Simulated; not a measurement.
# Sr2FeO4: one candidate structure, part 2 of 2

Where does Sr2FeO4 go from the start given, structure listed in a database for this formula (I4/mmm, No. 139)?

DFT PBE, scalar-relativistic, plane waves, PAW.

### 4 Variant: ecutrho_ratio 6, chi_scale 0.0, accuracy high

input.yaml reads:

```yaml
crystal:
  lattice:
    - [-1.9340252144, 1.9340252144, 6.1959270987]
    - [1.9340252144, -1.9340252144, 6.1959270987]
    - [1.9340252144, 1.9340252144, -6.1959270987]
  atoms:
    - { symbol: Sr, position: [0.641533095, 0.641533095, 0.0] }
    - { symbol: Sr, position: [0.358466905, 0.358466905, 0.0] }
    - { symbol: Fe, position: [0.0, 0.0, 0.0], spin: 3.0 }
    - { symbol: O, position: [0.8446883513, 0.8446883513, 0.0] }
    - { symbol: O, position: [0.1553116487, 0.1553116487, 0.0] }
    - { symbol: O, position: [0.5, 0.0, 0.5], spin: 0.15 }
    - { symbol: O, position: [0.0, 0.5, 0.5], spin: 0.15 }
basis:
  ecutwfc: 420
  ecutrho_ratio: 6
kpoints:
  mp_grid: { grid: [14, 14, 14] }
hamiltonian:
  xc: pbe
scf:
  occupations: { method: gaussian, width: 0.1 }
  initial_density: { chi_scale: 0.0 }
output:
  forces: true
  eigenvalues: true
  stress: true
magnetization:
  spin_polarized: true
accuracy: high
```

Started as:

```console
dft run input.yaml --threads 1 --pin off --max-ram 2560MiB --backend cpu --events-out ev --progress --plain --runs-dir out
```

Output:

```text
Warning: RAYON_NUM_THREADS=1 ignored (pool sized by the plan → 1); use --threads N
basis.fft_grid_basis auto: the FFT boxes are laid along the combinations [[1, 0, 1], [0, 1, 1], [0, 0, 1]] of the cell's own vectors, 3.868, 3.868 and 6.773 Å long. The dense box has 36×36×64 points. Along the cell's own vectors, as sized, it would have 64×64×64, 3.16 times as many. Of the 16 symmetry operations that the crystal satisfies within crystal.symmetry.tolerance (time reversal apart; of a slab, those that keep its plane) the dense box along the cell's own vectors carries 16, and the one as laid loses 12 of those. basis.fft_grid_basis: typed keeps the cell's own vectors: state it where this run's energies or levels are differenced outside the engine with another run's, or held beside a run that keeps those vectors.
Engine: dft, x86_64-unknown-linux-gnu
Pseudopotentials: kind: paw
Pseudopotential: Sr, paw, valence charge 10, recommended cutoff 420 eV (normal), Sr.paw
Pseudopotential: Fe, paw, valence charge 16, recommended cutoff 420 eV (normal), Fe.paw
Pseudopotential: O, paw, valence charge 6, recommended cutoff 420 eV (normal), O.paw
Functional definition: PBE
  parameter kappa = 0.804
  parameter beta = 0.06672455060314922
  exchange = pbe_x(kappa = kappa, mu = beta*pi^2/3)
  correlation = pbe_c(beta = beta)
Crystal: 7 atoms, lattice volume = 92.702 Å³
Basis set: ecut = 420 eV, 1873 PW (Γ), FFT grids on a1+a3, a2+a3, a3, exchange–correlation on 72×72×128 points (8 copies of the dense FFT grid, shifted against one another)
Bands: 39, of which v1, the nominal top of the filled ones, is band 30 counted from 1 (29 counted from 0)
Symmetry: 16 space group operations
Space group: I4/mmm (ITA 139), of the structure as read, at distance tolerance 4.5e-5 Å
Magnetic group: BNS 139.531 (UNI 1191), of the structure as read, at distance tolerance 4.5e-5 Å
k-points: 244 of 2744
Non-local potential: Sr, projectors of the file, l = 0: 3, l = 1: 2, l = 2: 2
Non-local potential: Fe, projectors of the file, l = 0: 3, l = 1: 2, l = 2: 3, l = 3: 1
Non-local potential: O, projectors of the file, l = 0: 2, l = 1: 2, l = 2: 1
PAW form: soft (Blöchl's): semilocal exchange-correlation on the pseudo side does not see the compensation charge
PAW one-centre angular grid: Sr, 110 points (default); XC on 64 Gauss nodes
PAW one-centre angular grid: Fe, 590 points (default); XC on 64 Gauss nodes
PAW one-centre angular grid: O, 110 points (default); XC on 64 Gauss nodes
Initial density: superposition of atomic densities (chi_scale 0, normalization cell)
Starting moments: Σ|m| = 3.3 μB on 3 of 7 sites
Initial wavefunctions: pseudopotential atomic-orbital guess
Functional: x = pbe(κ = 0.804, μ = 0.2195149727645171), c = pbe(β = 0.06672455060314922)
SCF iter   1: F=—  HF=-13842.928298 eV  |F-HF|=—  |Δ(HF+E_count)|=         —  Δρ=7.95e-2 (↑7.18e-2 ↓7.95e-2)  dr2=2.15e1  dr2_m=2.54e-1  M=3.450 μB ∫|m|=3.495 μB  β_m=0.30  ethr=3.10e-3  ⟨swp⟩=7.7  Hψ=85625  notcnv=0  defer=144
Mixer restart at iter 1: flushing history
preconditioner: auto → Kerker (q_TF=auto, 2.537 Å⁻¹)  [metal: Δε(μ)=0.003 eV  Ē_g=14.112 eV  σ=0.100 eV  W_gap=0.02  n_scr=32 (ndim 8)  ℏωp=26.7 eV  f_vac=0.000  D(μ)=2.44/eV (n_scr^D=12)]
spin=Collinear: Kerker preconditioning applied to the charge; magnetization (m = ρ↑ − ρ↓) channel mixes plain (no charge-response kernel on spin).
SCF iter   2: F=—  HF=-13842.511278 eV  |F-HF|=—  |Δ(HF+E_count)|=   4.17e-1  Δρ=3.90e-2 (↑3.44e-2 ↓3.90e-2)  dr2=5.08e0  dr2_m=2.22e-1  M=3.446 μB ∫|m|=3.519 μB  β_m=0.42  ethr=3.10e-3  ⟨swp⟩=3.0  Hψ=41423  notcnv=0  defer=1903
SCF iter   3: F=—  HF=-13844.053183 eV  |F-HF|=—  |Δ(HF+E_count)|=    1.54e0  Δρ=1.81e-2 (↑1.78e-2 ↓1.81e-2)  dr2=9.49e-1  dr2_m=4.50e-2  M=3.429 μB ∫|m|=3.528 μB  β_m=0.65  ethr=3.10e-3  ⟨swp⟩=2.6  Hψ=35516  notcnv=0  defer=1875
SCF iter   4: F=—  HF=-13844.582859 eV  |F-HF|=—  |Δ(HF+E_count)|=   5.30e-1  Δρ=7.72e-3 (↑7.51e-3 ↓7.72e-3)  dr2=4.03e-1  dr2_m=3.79e-3  M=3.380 μB ∫|m|=3.491 μB  β_m=0.80  ethr=1.58e-3  ⟨swp⟩=2.8  Hψ=30755  notcnv=0  defer=1856
SCF iter   5: F=—  HF=-13844.567753 eV  |F-HF|=—  |Δ(HF+E_count)|=   1.51e-2  Δρ=5.00e-3 (↑4.85e-3 ↓5.00e-3)  dr2=1.96e-1  dr2_m=3.30e-3  M=3.359 μB ∫|m|=3.471 μB  β_m=0.85  ethr=6.71e-4  ⟨swp⟩=3.0  Hψ=33903  notcnv=0  defer=1630
SCF iter   6: F=—  HF=-13844.531440 eV  |F-HF|=—  |Δ(HF+E_count)|=         —  Δρ=2.24e-3 (↑1.62e-3 ↓2.24e-3)  dr2=2.08e-2  dr2_m=1.46e-3  M=3.360 μB ∫|m|=3.471 μB  β_m=0.85  ethr=3.26e-4  ⟨swp⟩=3.0  Hψ=28696  notcnv=0  defer=1633
Mixer restart at iter 6: flushing history
SCF iter   7: F=—  HF=-13844.534178 eV  |F-HF|=—  |Δ(HF+E_count)|=   2.74e-3  Δρ=1.64e-3 (↑8.68e-4 ↓1.64e-3)  dr2=9.11e-3  dr2_m=7.12e-4  M=3.368 μB ∫|m|=3.479 μB  β_m=0.71  ethr=3.46e-5  ⟨swp⟩=1.4  Hψ=21898  notcnv=0  defer=1603
SCF iter   8: F=—  HF=-13844.534730 eV  |F-HF|=—  |Δ(HF+E_count)|=   5.52e-4  Δρ=1.02e-3 (↑1.02e-3 ↓7.83e-4)  dr2=3.40e-3  dr2_m=2.46e-5  M=3.375 μB ∫|m|=3.486 μB  β_m=0.77  ethr=1.52e-5  ⟨swp⟩=2.0  Hψ=33638  notcnv=0  defer=1605
SCF iter   9: F=—  HF=-13844.534529 eV  |F-HF|=—  |Δ(HF+E_count)|=   2.02e-4  Δρ=3.17e-4 (↑2.32e-4 ↓3.17e-4)  dr2=4.82e-4  dr2_m=2.10e-5  M=3.376 μB ∫|m|=3.487 μB  β_m=0.88  ethr=5.66e-6  ⟨swp⟩=2.0  Hψ=30939  notcnv=0  defer=1613
SCF iter  10: F=—  HF=-13844.534679 eV  |F-HF|=—  |Δ(HF+E_count)|=   1.51e-4  Δρ=3.63e-4 (↑2.14e-4 ↓3.63e-4)  dr2=4.22e-4  dr2_m=7.27e-6  M=3.375 μB ∫|m|=3.486 μB  β_m=0.94  ethr=8.03e-7  ⟨swp⟩=2.2  Hψ=27388  notcnv=0  defer=1613
SCF iter  11: F=—  HF=-13844.534669 eV  |F-HF|=—  |Δ(HF+E_count)|=   1.03e-5  Δρ=9.42e-5 (↑9.42e-5 ↓8.04e-5)  dr2=2.33e-5  dr2_m=1.49e-7  M=3.375 μB ∫|m|=3.486 μB  β_m=0.82  ethr=7.03e-7  ⟨swp⟩=2.0  Hψ=26149  notcnv=0  defer=1613
SCF iter  12: F=—  HF=-13844.534700 eV  |F-HF|=—  |Δ(HF+E_count)|=   3.06e-5  Δρ=3.33e-5 (↑3.33e-5 ↓2.74e-5)  dr2=2.79e-6  dr2_m=3.13e-8  M=3.375 μB ∫|m|=3.486 μB  β_m=0.91  ethr=3.89e-8  ⟨swp⟩=2.0  Hψ=29794  notcnv=0  defer=1613
SCF iter  13: F=—  HF=-13844.534700 eV  |F-HF|=—  |Δ(HF+E_count)|=   4.11e-7  Δρ=8.54e-6 (↑5.15e-6 ↓8.54e-6)  dr2=1.02e-7  dr2_m=1.02e-8  M=3.375 μB ∫|m|=3.486 μB  β_m=0.96  ethr=4.66e-9  ⟨swp⟩=2.0  Hψ=26011  notcnv=0  defer=1613
SCF iter  14: F=—  HF=-13844.534700 eV  |F-HF|=—  |Δ(HF+E_count)|=   1.46e-7  Δρ=3.88e-6 (↑1.56e-6 ↓3.88e-6)  dr2=2.52e-8  dr2_m=1.66e-9  M=3.375 μB ∫|m|=3.486 μB  β_m=0.98  ethr=1.70e-10  ⟨swp⟩=2.0  Hψ=27489  notcnv=0  defer=1613
iter 15 met the thresholds in force, and the SCF goes on for the forces or the stress (scf.convergence.dr2_threshold)
SCF iter  15: F=-13844.534700 eV  HF=-13844.534700 eV  |F-HF|=6.82e-10  |Δ(HF+E_count)|=   9.92e-9  Δρ=8.10e-7 (↑8.10e-7 ↓7.59e-7)  dr2=1.49e-9  dr2_m=4.06e-11  M=3.375 μB ∫|m|=3.486 μB  β_m=0.99  ethr=4.20e-11  ⟨swp⟩=10.2  Hψ=88897  notcnv=0
SCF iter  16: F=—  HF=-13844.534700 eV  |F-HF|=—  |Δ(HF+E_count)|=  3.46e-11  Δρ=2.50e-7 (↑2.42e-7 ↓2.50e-7)  dr2=1.14e-10  dr2_m=1.14e-11  M=3.375 μB ∫|m|=3.486 μB  β_m=0.95  ethr=2.48e-12  ⟨swp⟩=2.0  Hψ=30845  notcnv=0
SCF iter  17: F=—  HF=-13844.534700 eV  |F-HF|=—  |Δ(HF+E_count)|=  4.37e-11  Δρ=1.01e-7 (↑9.43e-8 ↓1.01e-7)  dr2=2.32e-11  dr2_m=4.92e-13  M=3.375 μB ∫|m|=3.486 μB  β_m=0.95  ethr=1.00e-12  ⟨swp⟩=2.0  Hψ=25180  notcnv=0
SCF iter  18: F=-13844.534700 eV  HF=-13844.534700 eV  |F-HF|=0.00e0  |Δ(HF+E_count)|=  1.09e-11  Δρ=4.19e-8 (↑3.34e-8 ↓4.19e-8)  dr2=6.20e-12  dr2_m=4.93e-14  M=3.375 μB ∫|m|=3.486 μB  ethr=1.00e-12  ⟨swp⟩=3.0  Hψ=60508  notcnv=0
SCF 1 converged in 18 iterations: F = -13844.534700 eV  dr2 = 6.20e-12
SCF converged after 18 iterations
Magnetization: 3.3750 μB (31.6875 up, 28.3125 down)
Absolute magnetization: 3.4934 μB (∫|ρ↑−ρ↓|, with the PAW one-centre terms)
Spin contamination: 0.0518 ħ² per cell (⟨S²⟩ above its minimum at these occupations)
Per-site moments (μB) at R_I (Å): [(0.005145459117727524, 1.0384565051458239), (0.0051454591177274986, 1.0384565051458239), (2.638620816689809, 0.7938972136623864), (0.07945257495504618, 0.7938972136623865), (0.07945257495504662, 0.7938972136623864), (0.11605350284268048, 0.7977854009400001), (0.11605350284268162, 0.7977854009400001)]
Free energy (F): -13844.534700 eV
Harris-Foulkes:  -13844.534700 eV  (|F-HF|=0.00e0)
Internal energy: -13844.525524 eV  (E = F + TS)
E sigma→0 (E₀):  -13844.530112 eV
Entropy (-TS):   -0.009176 eV (-1.311 meV/atom)
Fermi energy:    10.363896 eV
--- Per-component energies (eV) ---
  E_band       = -444.379806
  E_kinetic    = 1536.810650
  E_local      = -6165.154349  (includes V_loc(G=0)·N_el)
  E_nonlocal   = 812.787401
  E_hartree    = 2370.133967
  E_xc         = -762.366917
  E_vxc        = -856.119056  (∫ρ·V_xc dr)
  E_paw        = -7382.334870  (= ΣΔE_a)
  E_vpaw       = -512.974564  (= ΣTr[D̂ρ^β])
  E_aug_tail   = 0.002029  (compensation charges beyond the density's cutoff)
  E_ewald      = -4254.403435
  E_smearing   = -0.009176  (= −TS)
  E_closure    = -0.000000  (closes the sum)
  Σ components = -13844.534700   (vs F -13844.534700, Δ=0.00e0)
--- Forces (eV/Å), atoms counted from 1 ---
  atom   1  Sr     0.00000000    -0.00000000     0.00055551
  atom   2  Sr     0.00000000    -0.00000000    -0.00055551
  atom   3  Fe     0.00000000     0.00000000     0.00000000
  atom   4  O      0.00000000     0.00000000    -0.00003269
  atom   5  O     -0.00000000     0.00000000     0.00003269
  atom   6  O      0.00000000     0.00000000     0.00000000
  atom   7  O      0.00000000     0.00000000     0.00000000
  max |Σ_I F_I| component: 4.99e-18 eV/Å
--- Stress (GPa, compression-positive) ---
        0.004168      -0.000000       0.000000
       -0.000000       0.004168      -0.000000
       -0.000000      -0.000000      -0.003056
  P = ⅓ Tr σ = 0.0018 GPa (0.018 kbar)
--- Band table (eV; the first three rows and the last of 488) ---
  k-point 0 ↑: bands = ["-80.1123", "-46.2623", "-46.0095", "-46.0095", "-23.3422", "-23.2538", "-8.8870", "-7.4280", "-7.2793", "-6.9673", "-5.3155", "-5.3155", "-5.2680", "-5.2680", "-4.9822", "-4.7715", "5.0945", "5.3459", "5.3459", "5.8006", "5.8006", "5.9920", "6.5816", "7.2238", "7.8435", "7.8832", "7.8832", "8.5751", "8.6750", "8.6750", "8.6840", "8.6840", "9.6724", "13.9108", "14.6467", "15.3671", "15.8979", "16.6152", "16.6152"]
  k-point 1 ↑: bands = ["-80.1123", "-46.2623", "-46.0096", "-46.0096", "-23.3383", "-23.2528", "-8.8521", "-7.4611", "-7.3130", "-7.0186", "-5.3345", "-5.2626", "-5.2464", "-5.2091", "-4.9691", "-4.7919", "5.0711", "5.2031", "5.2441", "5.5109", "5.7008", "6.2476", "6.4567", "7.3604", "7.5593", "7.9284", "8.1410", "8.4425", "8.5237", "8.6552", "8.7014", "8.9247", "9.8495", "14.1485", "14.6695", "15.5349", "16.0203", "16.6655", "16.7426"]
  k-point 2 ↑: bands = ["-80.1123", "-46.2622", "-46.0098", "-46.0098", "-23.3276", "-23.2499", "-8.7532", "-7.5492", "-7.3763", "-7.1231", "-5.3874", "-5.1907", "-5.1799", "-5.0888", "-4.9196", "-4.8483", "4.7928", "4.9599", "5.0812", "5.1626", "5.4911", "6.0870", "6.5307", "7.5055", "7.6659", "7.9783", "8.1013", "8.1848", "8.4334", "8.5790", "8.7236", "9.5786", "10.2106", "14.6811", "14.7538", "16.0121", "16.3445", "16.8835", "17.0846"]
  k-point 243 ↓: bands = ["-76.7291", "-42.9408", "-42.7271", "-42.7271", "-23.2978", "-23.2870", "-8.8061", "-7.1792", "-6.9656", "-6.6544", "-5.3831", "-5.3831", "-5.1910", "-5.1807", "-5.1807", "-4.8001", "5.5236", "5.5236", "6.0093", "6.4598", "7.5390", "7.5781", "7.5781", "7.8675", "7.8675", "7.9397", "8.8022", "8.8022", "9.3005", "10.6158", "10.6158", "10.6552", "11.6649", "13.7443", "14.8627", "15.4655", "16.7549", "17.2393", "17.3881"]
```

Wall time 2.3 min (1 thread of Intel Xeon Platinum 8375C at 2.90GHz (Ice Lake), shared host); peak memory 1.4 GiB.

| run | ending | energy change | pressure (GPa) | gap (eV) | abs. moment (μB) | force (eV/Å) | cycles | time |
| --- | --- | --- | --- | --- | --- | --- | --- | --- |
| step 3 | converged | 0 | 0.0 | 0.00 | 3.50 | 0.00 | - | 13 min |
| variant | converged | 0.0 meV/atom | 0.0 | 0.00 | 3.49 | 0.00 | 18 | 2.3 min |

Changing the numerical grids, start and accuracy level hardly moves the energy: 0.0 meV/atom.

### 5 Results

The summary covers parts 1 to 2. Changes of volume or cell count from the first structure of part 1.

Formation energies count from the elements, computed with the same settings in runs not shown here.

| quantity | value |
| --- | --- |
| cell (conventional) | a = 3.868 Å, b = 3.868 Å, c = 12.392 Å, α = 90.00°, β = 90.00°, γ = 90.00° |
| space group | I4/mmm (No. 139) |
| volume | 13.24 Å³/atom |
| gap on the mesh | none (metal) |
| formation energy from the elements | -2.247 eV/atom |
| largest moment | 2.64 μB |

The space group stayed I4/mmm, and from the first guess the volume went from 13.04 to 13.24 Å³/atom. With -2.25 eV/atom it lies under the elements, which doesn't yet make it stable against other compounds of them. With one magnetic atom in the cell only ferromagnetic order fits, and no U was applied, so an antiferromagnetic state was not tested. Without a U such compounds often come out metallic though many are antiferromagnetic insulators.
